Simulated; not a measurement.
# CsCl: energies, forces and stress near the listed structure

Aim: see how energy, forces, stress and gap of CsCl answer to moves of single atoms, further strains and shifts, swapped elements, other functionals. Nothing is relaxed unless a step says so.

Computed with an electronic-structure code (DFT PBE, scalar-relativistic, plane waves, PAW, unless a step's input says otherwise).

1 further run of the same task is left out (set aside as unsound or not needed).

### Step 1. The structure to begin with

Symmetry: Fm-3m, No. 225, cubic system. The conventional cell has a = 7.020 Å, b = 7.020 Å, c = 7.020 Å, α = 90.00°, β = 90.00°, γ = 90.00°. Cs (site symmetry m-3m) is surrounded by 6 Cl at 3.51 Å. Around Cl (site symmetry m-3m) lie 6 Cs at 3.51 Å.

Coordinates:

```
Cs Cl
1.0
     0.00000    3.51000    3.51000
     3.51000    0.00000    3.51000
     3.51000    3.51000    0.00000
Cs Cl
1 1
Direct
  0.00000 0.00000 0.00000
  0.50000 0.50000 0.50000
```

The structure comes from the Crystallography Open Database.

### Step 2. A change within a subgroup

The change: strain xx, yy, zz, yz, xz, xy = +3.3, +7.4, +3.3, -6.0, +1.7, -6.0 %; atoms moved by 0.25 Å root mean square, at most 0.25 Å.

input.yaml reads:

```yaml
crystal:
  lattice:
    - [-0.1511757, 3.5589294, 3.4152651]
    - [3.6852894, -0.4212, 3.6852894]
    - [3.4152651, 3.5589294, -0.1511757]
  atoms:
    - { symbol: Cs, position: [0.0298884238, -0.0025046762, 0.0298884238] }
    - { symbol: Cl, position: [0.4701115762, 0.5025046762, 0.4701115762] }
basis:
  ecutwfc: 420
kpoints:
  mp_grid: { grid: [6, 6, 6] }
hamiltonian:
  xc: pbe
scf:
  occupations: { method: gaussian, width: 0.02 }
output:
  forces: true
  stress: true
  eigenvalues: true
```

On the command line:

```console
dft run input.yaml --threads 1 --pin off --max-ram 1331MiB --backend cpu --events-out ev --progress --plain --runs-dir out
```

The log of the run (excerpt; [...] marks lines left out):

```text
Warning: RAYON_NUM_THREADS=1 ignored (pool sized by the plan → 1); use --threads N
[...]
Pseudopotentials: kind: paw
Pseudopotential: Cs, paw, valence charge 9, recommended cutoff 420 eV (normal), Cs.paw
Pseudopotential: Cl, paw, valence charge 7, recommended cutoff 420 eV (normal), Cl.paw
Functional definition: PBE
[...]
Crystal: 2 atoms, lattice volume = 98.456 Å³
Basis set: ecut = 420 eV, 1927 PW (Γ), exchange–correlation on 72×72×72 points (8 copies of the dense FFT grid, shifted against one another)
Bands: 12, of which v1, the nominal top of the filled ones, is band 8 counted from 1 (7 counted from 0)
Symmetry: 2 space group operations
Space group: Cm (ITA 8), of the structure as read, at distance tolerance 4.6e-5 Å
k-points: 68 of 216 (time reversal used)
[...]
SCF iter   1: F=—  HF=-6754.121188 eV  |F-HF|=—  |Δ(HF+E_count)|=         —  Δρ=3.26e-4  dr2=1.20e-4  ethr=1.77e-3  ⟨swp⟩=8.2  Hψ=5993  notcnv=0
[...]
SCF iter   6: F=-6754.121519 eV  HF=-6754.121519 eV  |F-HF|=3.81e-10  |Δ(HF+E_count)|=   3.09e-8  Δρ=8.73e-7  dr2=1.04e-9  ethr=5.26e-11  ⟨swp⟩=2.4  Hψ=2872  notcnv=0
[...]
SCF converged after 6 iterations
Free energy (F): -6754.121519 eV
[...]
E sigma→0 (E₀):  -6754.121519 eV
Fermi energy:    2.597347 eV
[...]
--- Forces (eV/Å), atoms counted from 1 ---
  atom   1  Cs    -0.06231422    -0.12768145    -0.06231422
  atom   2  Cl     0.06233400     0.12767810     0.06233400
[...]
--- Stress (GPa, compression-positive) ---
       -0.845183       0.406756      -0.322541
        0.406756      -0.370202       0.406756
       -0.322541       0.406756      -0.845183
  P = ⅓ Tr σ = -0.6869 GPa (-6.869 kbar)
--- Band table (eV; the first three rows and the last of 68) ---
  k-point 0: bands = ["-18.9393", "-11.4467", "-5.6881", "-5.6676", "-5.6666", "0.2752", "0.3522", "0.3852", "4.8095", "6.8063", "7.3739", "7.8402"]
[...]
```

It took 14 s on 1 thread of an x86-64 CPU, shared host; peak memory 0.43 GiB.

### Step 3. Changing settings: pseudopotentials.kind nc, ecutwfc left out

input.yaml: that of step 2 with these lines changed.

```diff
@@ -8,4 +8,2 @@
     - { symbol: Cl, position: [0.4701115762, 0.5025046762, 0.4701115762] }
-basis:
-  ecutwfc: 420
 kpoints:
@@ -14,2 +12,3 @@
   xc: pbe
+  pseudopotentials: { kind: nc }
 scf:
@@ -18,3 +17,3 @@
   forces: true
+  eigenvalues: true
   stress: true
-  eigenvalues: true
```

On the command line:

```console
dft run input.yaml --threads 1 --pin off --max-ram 1331MiB --backend cpu --events-out ev --progress --plain --runs-dir out
```

The log of the run (excerpt; [...] marks lines left out):

```text
Warning: RAYON_NUM_THREADS=1 ignored (pool sized by the plan → 1); use --threads N
[...]
Pseudopotentials: kind: nc
Pseudopotential: Cs, nc, valence charge 9, recommended cutoff 680.284656 eV (normal), Cs.nc.paw
Pseudopotential: Cl, nc, valence charge 7, recommended cutoff 789.130201 eV (normal), Cl.nc.paw (PseudoDojo's, or run here from an input of PseudoDojo's: the run reads no file of this project's for it)
[... 1 set-up line as earlier in the session ...]
[...]
Crystal: 2 atoms, lattice volume = 98.456 Å³
Basis set: ecut = 789.130201 eV, 4971 PW (Γ), exchange–correlation on 96×96×96 points (8 copies of the dense FFT grid, shifted against one another)
Bands: 12, of which v1, the nominal top of the filled ones, is band 8 counted from 1 (7 counted from 0)
[... 2 set-up lines as earlier in the session ...]
k-points: 68 of 216 (time reversal used)
[...]
SCF iter   1: F=—  HF=-1086.460921 eV  |F-HF|=—  |Δ(HF+E_count)|=         —  Δρ=3.10e-2  dr2=1.83e0  ethr=3.10e-3  ⟨swp⟩=11.7  Hψ=7943  notcnv=0
[...]
SCF iter   7: F=-1085.837125 eV  HF=-1085.837125 eV  |F-HF|=6.22e-8  |Δ(HF+E_count)|=   2.00e-6  Δρ=7.06e-6  dr2=3.73e-8  ethr=6.25e-10  ⟨swp⟩=11.5  Hψ=6630  notcnv=0
[...]
SCF converged after 7 iterations
Free energy (F): -1085.837125 eV
[...]
E sigma→0 (E₀):  -1085.837125 eV
Fermi energy:    2.625846 eV
[...]
--- Forces (eV/Å), atoms counted from 1 ---
  atom   1  Cs    -0.06235658    -0.12797606    -0.06235658
  atom   2  Cl     0.06238951     0.12790172     0.06238951
[...]
--- Stress (GPa, compression-positive) ---
       -0.849200       0.406883      -0.322661
        0.406883      -0.371787       0.406883
       -0.322661       0.406883      -0.849200
  P = ⅓ Tr σ = -0.6901 GPa (-6.901 kbar)
--- Band table (eV; the first three rows and the last of 68) ---
  k-point 0: bands = ["-18.9156", "-11.4186", "-5.6639", "-5.6417", "-5.6415", "0.3039", "0.3812", "0.4142", "4.8374", "6.8393", "7.4081", "7.8748"]
[...]
```

It took 35 s on 1 thread of an x86-64 CPU, shared host; peak memory 0.46 GiB.

```tsv
run	ending	energy change	pressure (GPa)	gap (eV)	force (eV/Å)	cycles	time
step 2	converged	-	-0.7	4.42	0.16	6	14 s
variant	converged	not comparable	-0.7	4.42	0.16	7	35 s
```

Total energies don't compare across a change of potentials; pressure, gap, moments and forces, where computed, barely move. Cost: 7 SCF cycles against 6, 35 s against 14 s.

### Step 4. A change within a subgroup

The change: strain xx, yy, zz, yz, xz, xy = -0.1, +2.9, +2.9, +0.0, +0.0, +0.0 %.

input.yaml reads:

```yaml
crystal:
  lattice:
    - [0.0, 3.613194, 3.613194]
    - [3.507894, 0.0, 3.613194]
    - [3.507894, 3.613194, 0.0]
  atoms:
    - { symbol: Cs, position: [0.0, 0.0, 0.0] }
    - { symbol: Cl, position: [0.5, 0.5, 0.5] }
basis:
  ecutwfc: 420
kpoints:
  mp_grid: { grid: [6, 6, 6] }
hamiltonian:
  xc: pbe
scf:
  occupations: { method: gaussian, width: 0.02 }
output:
  forces: true
  stress: true
  eigenvalues: true
```

On the command line:

```console
dft run input.yaml --threads 1 --pin off --max-ram 1331MiB --backend cpu --events-out ev --progress --plain --runs-dir out
```

The log of the run (excerpt; [...] marks lines left out):

```text
Warning: RAYON_NUM_THREADS=1 ignored (pool sized by the plan → 1); use --threads N
[...]
[... 4 set-up lines as earlier in the session ...]
[...]
Crystal: 2 atoms, lattice volume = 91.592 Å³
Basis set: ecut = 420 eV, 1795 PW (Γ), exchange–correlation on 72×72×72 points (8 copies of the dense FFT grid, shifted against one another)
Bands: 12, of which v1, the nominal top of the filled ones, is band 8 counted from 1 (7 counted from 0)
Symmetry: 16 space group operations
Space group: I4/mmm (ITA 139), of the structure as read, at distance tolerance 4.5e-5 Å
k-points: 30 of 216
[...]
SCF iter   1: F=—  HF=-6754.222359 eV  |F-HF|=—  |Δ(HF+E_count)|=         —  Δρ=2.22e-4  dr2=8.99e-5  ethr=1.77e-3  ⟨swp⟩=8.0  Hψ=2569  notcnv=0
[...]
SCF iter   6: F=-6754.222596 eV  HF=-6754.222596 eV  |F-HF|=2.73e-12  |Δ(HF+E_count)|=  8.44e-10  Δρ=1.14e-7  dr2=1.65e-11  ethr=3.44e-12  ⟨swp⟩=1.4  Hψ=1071  notcnv=0
[...]
SCF converged after 6 iterations
Free energy (F): -6754.222596 eV
[...]
E sigma→0 (E₀):  -6754.222596 eV
Fermi energy:    3.129200 eV
[...]
--- Forces (eV/Å), atoms counted from 1 ---
  atom   1  Cs     0.00000000     0.00000000    -0.00000000
  atom   2  Cl     0.00000000    -0.00000000    -0.00000000
[...]
--- Stress (GPa, compression-positive) ---
        0.030818       0.000000       0.000000
        0.000000      -0.528553       0.000000
        0.000000       0.000000      -0.528553
  P = ⅓ Tr σ = -0.3421 GPa (-3.421 kbar)
--- Band table (eV; the first three rows and the last of 30) ---
  k-point 0: bands = ["-18.3262", "-11.0902", "-5.0596", "-5.0538", "-5.0538", "0.7243", "0.7243", "0.7675", "5.4852", "7.6799", "7.6799", "7.8265"]
[...]
```

It took 4.3 s on 1 thread of an x86-64 CPU, shared host; peak memory 0.38 GiB.

### Step 5. The same system, input altered

input.yaml: that of step 4 with these lines changed.

```diff
@@ -9,3 +9,3 @@
 basis:
-  ecutwfc: 420
+  ecutwfc: "400 K"
 kpoints:
@@ -16,5 +16,6 @@
   occupations: { method: gaussian, width: 0.02 }
+  max_iter: 60
 output:
   forces: true
+  eigenvalues: true
   stress: true
-  eigenvalues: true
```

On the command line:

```console
dft run input.yaml --threads 1 --pin off --max-ram 1331MiB --backend cpu --events-out ev --progress --plain --runs-dir out
```

The log of the run:

```text
Error: inconsistent input (basis.ecutwfc, kpoints): the smallest per-k basis holds n_pw = 0 plane waves (k-point 1, counted from 0 among those solved) but the deck needs at least 9 band(s) per channel, and no run solves more bands than the smallest per-k basis has plane waves; raise basis.ecutwfc until the smallest per-k basis, which caps the automatic band count, holds at least 9 plane waves
```

Wall time 0.2 s (1 thread, shared host); peak memory 0.08 GiB.

### Step 6. Why it ended so

The program refused the input before any cycle. Its message: «inconsistent input (basis.ecutwfc, kpoints): the smallest per-k basis holds n_pw = 0 plane waves (k-point 1, counted from 0 among those solved) but the deck needs at least 9 band(s) per channel ...»

Look at the input: basis.ecutwfc is 400 K. The trouble is the unit typed with the number. At this value the smallest basis holds 0 plane waves, fewer than the 9 bands to be solved.

What to do: set basis.ecutwfc to 420.

### Step 7. One atom moved

What differs from the listed cell: atom 2 (Cl) moved by 0.09 Å.

input.yaml reads:

```yaml
crystal:
  lattice:
    - [0.0, 3.51, 3.51]
    - [3.51, 0.0, 3.51]
    - [3.51, 3.51, 0.0]
  atoms:
    - { symbol: Cs, position: [0.0, 0.0, 0.0] }
    - { symbol: Cl, position: [0.503537037, 0.5193205128, 0.4862920228] }
basis:
  ecutwfc: 420
kpoints:
  mp_grid: { grid: [6, 6, 6] }
hamiltonian:
  xc: pbe
scf:
  occupations: { method: gaussian, width: 0.02 }
output:
  forces: true
  stress: true
  eigenvalues: true
```

On the command line:

```console
dft run input.yaml --threads 1 --pin off --max-ram 1331MiB --backend cpu --events-out ev --progress --plain --runs-dir out
```

The log of the run (excerpt; [...] marks lines left out):

```text
Warning: RAYON_NUM_THREADS=1 ignored (pool sized by the plan → 1); use --threads N
[...]
[... 4 set-up lines as earlier in the session ...]
[...]
Crystal: 2 atoms, lattice volume = 86.487 Å³
Basis set: ecut = 420 eV, 1687 PW (Γ), exchange–correlation on 72×72×72 points (8 copies of the dense FFT grid, shifted against one another)
Bands: 12, of which v1, the nominal top of the filled ones, is band 8 counted from 1 (7 counted from 0)
Symmetry: 1 space group operations
Space group: P1 (ITA 1), of the structure as read, at distance tolerance 4.4e-5 Å
k-points: 112 of 216 (time reversal used)
[...]
SCF iter   1: F=—  HF=-6754.223391 eV  |F-HF|=—  |Δ(HF+E_count)|=         —  Δρ=1.90e-4  dr2=4.85e-5  ethr=1.77e-3  ⟨swp⟩=8.1  Hψ=9602  notcnv=0
[...]
SCF iter   6: F=-6754.223634 eV  HF=-6754.223634 eV  |F-HF|=1.13e-10  |Δ(HF+E_count)|=   1.52e-8  Δρ=3.84e-7  dr2=1.91e-10  ethr=1.61e-11  ⟨swp⟩=2.0  Hψ=4124  notcnv=0
[...]
SCF converged after 6 iterations
Free energy (F): -6754.223634 eV
[...]
E sigma→0 (E₀):  -6754.223634 eV
Fermi energy:    3.561106 eV
[...]
--- Forces (eV/Å), atoms counted from 1 ---
  atom   1  Cs     0.01714807    -0.03119995     0.07175391
  atom   2  Cl    -0.01714693     0.03119905    -0.07175293
[...]
--- Stress (GPa, compression-positive) ---
        0.314208       0.001992      -0.004529
        0.001992       0.326365       0.008225
       -0.004529       0.008225       0.397599
  P = ⅓ Tr σ = 0.3461 GPa (3.461 kbar)
--- Band table (eV; the first three rows and the last of 112) ---
  k-point 0: bands = ["-17.8339", "-10.7716", "-4.5573", "-4.5558", "-4.5554", "1.0848", "1.0851", "1.0869", "6.0138", "8.1354", "8.1407", "8.1455"]
[...]
```

It took 18 s on 1 thread of an x86-64 CPU, shared host; peak memory 0.47 GiB.

(Continued in part 2 of 2.)
